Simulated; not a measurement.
# Ta (Im-3m): band structure from a Python script

Does Ta (Im-3m) have a gap, and where are its band edges? The task is a band structure, for Ta (Im-3m).

Program: the Python package of the program. Level of theory: DFT PBE+D4, plane waves, PAW. These are calculated values, not measurements.

## 1. Starting point

The structure is cubic, space group Im-3m (No. 229). The conventional cell has a = 3.303 Å, b = 3.303 Å, c = 3.303 Å, α = 90.00°, β = 90.00°, γ = 90.00°. Around Ta (site symmetry m-3m) lie 8 Ta at 2.86 Å.

The script holds or builds the structure itself.

## 2. The code

File bands_ta.py:

```python
'''Bands of Ta along a path through the zone.'''

import logging
import sys

import dft
import numpy as np

logging.basicConfig(stream=sys.stdout, format='%(levelname)s %(message)s')
log = logging.getLogger('run')
log.setLevel(logging.INFO)


def main() -> None:
    lattice = dft.Lattice.of(
        (-1.65128, 1.65128, 1.65128),
        (1.65128, -1.65128, 1.65128),
        (1.65128, 1.65128, -1.65128),
    )
    sites = [
        ('Ta', (0.0, 0.0, 0.0)),
    ]
    crystal = dft.Crystal(lattice=lattice)
    for symbol, position in sites:
        crystal = crystal.atom(symbol, position)

    # vertices of the path, as fractions of the reciprocal vectors
    path = [
        ('G', (0.0, 0.0, 0.0)),
        ('H', (0.5, -0.5, 0.5)),
        ('N', (0.0, 0.0, 0.5)),
        ('G', (0.0, 0.0, 0.0)),
        ('P', (0.25, 0.25, 0.25)),
        ('H', (0.5, -0.5, 0.5)),
    ]
    calc = (
        crystal.calculation()
        .functional('PBE', dispersion='d4')
        .kpoints(spacing=0.2)
        .occupations('gaussian', width=0.1)
        .scf(tolerance=1e-09)
        .band_structure([point for _, point in path], intervals=4)
        .scf(extra_bands=6)
    )
    def show(event):
        row = event['data']
        if event['event'] == 'scf_iter' and row.get('harris_foulkes_ev') is not None:
            log.info(f'  iteration {row["iter"]:3d}  Harris-Foulkes {row["harris_foulkes_ev"]:.5f} eV  residual {row["dr2_ev"]:.2e}')


    result = calc.session().plan().execute(on_event=show)
    report = result.report

    energy = report['free_energy_ev']
    log.info('F of the Ta cell: {:.6f} eV = {:.6f} Ry = {:.6f} Ha'.format(energy, energy / 13.605693, energy / 27.211386))
    log.info('Fermi level {:.4f} eV, {} k-points, {} symmetry operations'.format(report['fermi_energy_ev'], report['n_kpoints'], report['n_symmetry_ops']))

    bands = result.band_structure()
    fermi = bands.fermi_energy_ev
    log.info(f'zero of the bands: {fermi:.3f} eV, the Fermi level found on the SCF mesh')
    for spin, channel in enumerate(bands.channels):
        print('channel', spin, '- computed levels within 6 eV of the Fermi level')
        for i, (label, _) in enumerate(path):
            levels = channel.eigenvalues_ev[i * 4] - fermi
            print(f'  {label:3s}', ' '.join(f'{e:7.3f}' for e in levels if abs(e) < 6))


if __name__ == '__main__':
    main()
```

## 3. The run

Started as:

```sh
> python bands_ta.py
```

The program printed:

```text
DeckWarning: basis.ecutwfc = 420 eV, auto-derived from the records' recommended cutoffs: set by Ta (normal level)
INFO   iteration   1  Harris-Foulkes -9932.57697 eV  residual 2.61e-04
INFO   iteration   2  Harris-Foulkes -9932.57675 eV  residual 8.12e-05
INFO   iteration   3  Harris-Foulkes -9932.57682 eV  residual 4.84e-06
INFO   iteration   4  Harris-Foulkes -9932.57682 eV  residual 4.39e-07
INFO   iteration   5  Harris-Foulkes -9932.57682 eV  residual 7.71e-08
INFO   iteration   6  Harris-Foulkes -9932.57682 eV  residual 8.76e-11
INFO F of the Ta cell: -9932.576824 eV = -730.030938 Ry = -365.015469 Ha
INFO Fermi level 18.6332 eV, 104 k-points, 48 symmetry operations
INFO zero of the bands: 18.633 eV, the Fermi level found on the SCF mesh
channel 0 - computed levels within 6 eV of the Fermi level
  G     0.742   0.742   0.742   4.017   4.017
  H    -3.797  -3.797
  N    -4.365  -1.534   1.596   3.901   4.932
  G     0.742   0.742   0.742   4.017   4.017
  P    -1.222  -1.222  -1.222   5.106   5.106
  H    -3.797  -3.797
```

(Warnings from the package without file and line.)

Wall time 4.2 s (1 thread of Intel Xeon Platinum 8259CL at 2.50GHz (Skylake/Cascade Lake), shared host); peak memory 0.36 GiB.

## 4. What the engine kept of the run

The report of the run holds:

```
             item        value
SCF cycles in all            6
  k-points solved          104
      plane waves          369
            bands           13
valence electrons           13
 free energy (eV)  -9932.57682
 Fermi level (eV)       18.633
```

## 5. The bands that the run computed

The run's results hold a band table, bands.tsv.

From bands.tsv, the levels nearest the Fermi level at the path's corners, in eV from the Fermi level:

| point | band 3 | band 4 | band 5 | band 6 | band 7 | band 8 | band 9 | band 10 |
| --- | --- | --- | --- | --- | --- | --- | --- | --- |
| Γ | -33.02 | -33.02 | -7.89 | 0.74 | 0.74 | 0.74 | 4.02 | 4.02 |
| H | -33.84 | -33.84 | -3.80 | -3.80 | 6.85 | 6.85 | 6.85 | 8.62 |
| N | -33.40 | -33.02 | -4.37 | -1.53 | 1.60 | 3.90 | 4.93 | 7.82 |
| Γ | -33.02 | -33.02 | -7.89 | 0.74 | 0.74 | 0.74 | 4.02 | 4.02 |
| P | -33.61 | -33.61 | -1.22 | -1.22 | -1.22 | 5.11 | 5.11 | 7.10 |
| H | -33.84 | -33.84 | -3.80 | -3.80 | 6.85 | 6.85 | 6.85 | 8.62 |

## 6. The same input on the command line

The engine's input of that run, saved to a file, gives the whole log.

File input.yaml:

```yaml
crystal:
  lattice:
    - [-1.65128, 1.65128, 1.65128]
    - [1.65128, -1.65128, 1.65128]
    - [1.65128, 1.65128, -1.65128]
  atoms:
    - { symbol: Ta, position: [0.0, 0.0, 0.0] }
kpoints:
  mp_grid: { kspacing: 0.2 }
  band_path:
    path:
      - [0.0, 0.0, 0.0]
      - [0.5, -0.5, 0.5]
      - [0.0, 0.0, 0.5]
      - [0.0, 0.0, 0.0]
      - [0.25, 0.25, 0.25]
      - [0.5, -0.5, 0.5]
    npoints: 4
hamiltonian:
  xc: pbe
  dispersion: d4
scf:
  n_extra_bands: 6
  convergence: { dr2_threshold: 1.0e-09 }
  occupations: { method: gaussian, width: 0.1 }
```

Started as:

```sh
> dft run input.yaml --threads 1 --pin off --max-ram 3072MiB --backend cpu --events-out ev --progress --plain --runs-dir out
```

The program printed:

```text
Warning: RAYON_NUM_THREADS=1 ignored (pool sized by the plan → 1); use --threads N
scf.n_extra_bands = 6 over 7 filled bands (N_el = 13.0): the run solves 13 bands
Engine: dft, x86_64-unknown-linux-gnu
Pseudopotentials: kind: paw
Pseudopotential: Ta, paw, valence charge 13, recommended cutoff 420 eV (normal), Ta.paw
Functional definition: PBE
  parameter kappa = 0.804
  parameter beta = 0.06672455060314922
  exchange = pbe_x(kappa = kappa, mu = beta*pi^2/3)
  correlation = pbe_c(beta = beta)
Crystal: 1 atoms, lattice volume = 18.010 Å³
Basis set: ecut = 420 eV, 369 PW (Γ)
Bands: 13, of which v1, the nominal top of the filled ones, is band 7 counted from 1 (6 counted from 0)
Symmetry: 48 space group operations
Space group: Im-3m (ITA 229), of the structure as read, at distance tolerance 2.6e-5 Å
k-points: 104 of 2744
Non-local potential: Ta, projectors of the file, l = 0: 3, l = 1: 2, l = 2: 2, l = 3: 1
PAW form: soft (Blöchl's): semilocal exchange-correlation on the pseudo side does not see the compensation charge
PAW one-centre angular grid: Ta, 590 points (default); XC on 64 Gauss nodes
Initial density: superposition of atomic densities (neutral atoms: chi_scale 0, normalization atom), corrected by the library's trained network
Initial wavefunctions: pseudopotential atomic-orbital guess
Functional: x = pbe(κ = 0.804, μ = 0.2195149727645171), c = pbe(β = 0.06672455060314922)
SCF iter   1: F=—  HF=-9932.576965 eV  |F-HF|=—  |Δ(HF+E_count)|=         —  Δρ=2.19e-3  dr2=2.61e-4  ethr=1.77e-3  ⟨swp⟩=5.3  Hψ=7285  notcnv=0  defer=10
preconditioner: auto → none  [metal: Δε(μ)=0.055 eV  Ē_g=11.352 eV  σ=0.100 eV  W_gap=0.30  n_scr=0 (ndim 8)  ℏωp=19.6 eV  f_vac=0.000  D(μ)=0.91/eV (n_scr^D=12)]
SCF iter   2: F=—  HF=-9932.576755 eV  |F-HF|=—  |Δ(HF+E_count)|=   2.11e-4  Δρ=1.09e-3  dr2=8.12e-5  ethr=2.01e-6  ⟨swp⟩=2.2  Hψ=2707  notcnv=0  defer=10
SCF iter   3: F=—  HF=-9932.576822 eV  |F-HF|=—  |Δ(HF+E_count)|=   6.74e-5  Δρ=2.64e-4  dr2=4.84e-6  ethr=6.24e-7  ⟨swp⟩=2.0  Hψ=1631  notcnv=0  defer=10
SCF iter   4: F=—  HF=-9932.576823 eV  |F-HF|=—  |Δ(HF+E_count)|=   1.40e-6  Δρ=6.20e-5  dr2=4.39e-7  ethr=3.72e-8  ⟨swp⟩=2.4  Hψ=1800  notcnv=0  defer=10
SCF iter   5: F=—  HF=-9932.576824 eV  |F-HF|=—  |Δ(HF+E_count)|=   6.43e-7  Δρ=2.78e-5  dr2=7.71e-8  ethr=3.38e-9  ⟨swp⟩=1.4  Hψ=1278  notcnv=0  defer=10
SCF iter   6: F=-9932.576824 eV  HF=-9932.576824 eV  |F-HF|=6.55e-11  |Δ(HF+E_count)|=   3.13e-8  Δρ=6.69e-7  dr2=8.76e-11  ethr=7.69e-12  ⟨swp⟩=4.4  Hψ=5000  notcnv=0
SCF 1 converged in 6 iterations: F = -9932.576824 eV  dr2 = 8.76e-11
NSCF: frozen V_eff on 21 k-points
SCF converged after 6 iterations
Free energy (F): -9932.576824 eV
Harris-Foulkes:  -9932.576824 eV  (|F-HF|=6.55e-11)
Internal energy: -9932.572283 eV  (E = F + TS)
E sigma→0 (E₀):  -9932.574553 eV
Entropy (-TS):   -0.004541 eV (-4.541 meV/atom)
Fermi energy:    18.633207 eV
--- Per-component energies (eV) ---
  E_band       = -103.324828
  E_kinetic    = 366.186072
  E_local      = -547.371752  (includes V_loc(G=0)·N_el)
  E_nonlocal   = 14.884707
  E_hartree    = 190.102978
  E_xc         = -218.548470
  E_vxc        = -204.166841  (∫ρ·V_xc dr)
  E_paw        = -8396.695048  (= ΣΔE_a)
  E_vpaw       = -113.062881  (= ΣTr[D̂ρ^β])
  E_aug_tail   = 0.000163  (compensation charges beyond the density's cutoff)
  E_ewald      = -1340.811443
  E_disp       = -0.319489  (pairwise vdW)
  E_smearing   = -0.004541  (= −TS)
  E_closure    = 0.000000  (closes the sum)
  Σ components = -9932.576824   (vs F -9932.576824, Δ=0.00e0)
--- Band table (eV; the first three rows and the last of 104) ---
  k-point 0: bands = ["-48.4338", "-14.3828", "-14.3828", "-14.3828", "10.7429", "19.3755", "19.3755", "19.3755", "22.6507", "22.6507", "33.2634", "33.2634", "33.2634"]
  k-point 1: bands = ["-48.4281", "-14.4460", "-14.4023", "-14.3831", "10.9693", "19.2279", "19.3307", "19.5991", "22.4156", "22.6513", "33.4657", "33.6548", "33.8566"]
  k-point 2: bands = ["-48.4121", "-14.6201", "-14.4566", "-14.3841", "11.6092", "18.8422", "19.1221", "20.2583", "22.0370", "22.6731", "33.9008", "34.7676", "35.1894"]
  k-point 103: bands = ["-48.2315", "-15.2032", "-15.2032", "-15.2032", "14.8365", "14.8365", "25.4824", "25.4824", "25.4824", "27.2509", "27.2509", "27.2509", "34.3430"]
```

Wall time 2.2 s (1 thread of Intel Xeon Platinum 8259CL at 2.50GHz (Skylake/Cascade Lake), shared host); peak memory 0.32 GiB.

Script and command line differ by 0.000 meV in the energy.

## 7. Results

| quantity | value |
| --- | --- |
| free energy | -9932.5768 eV |
| bands on the path | cross the Fermi level |

What this shows: The path shows bands through the Fermi level: a metal at this level of theory. What to keep in mind:
- Spin is left out of this run.
- The zero of the levels is a convention of the potentials, so an absolute Fermi energy is no work function.
- Gaps and levels are Kohn-Sham values on a finite set of k-points, without spin-orbit coupling.
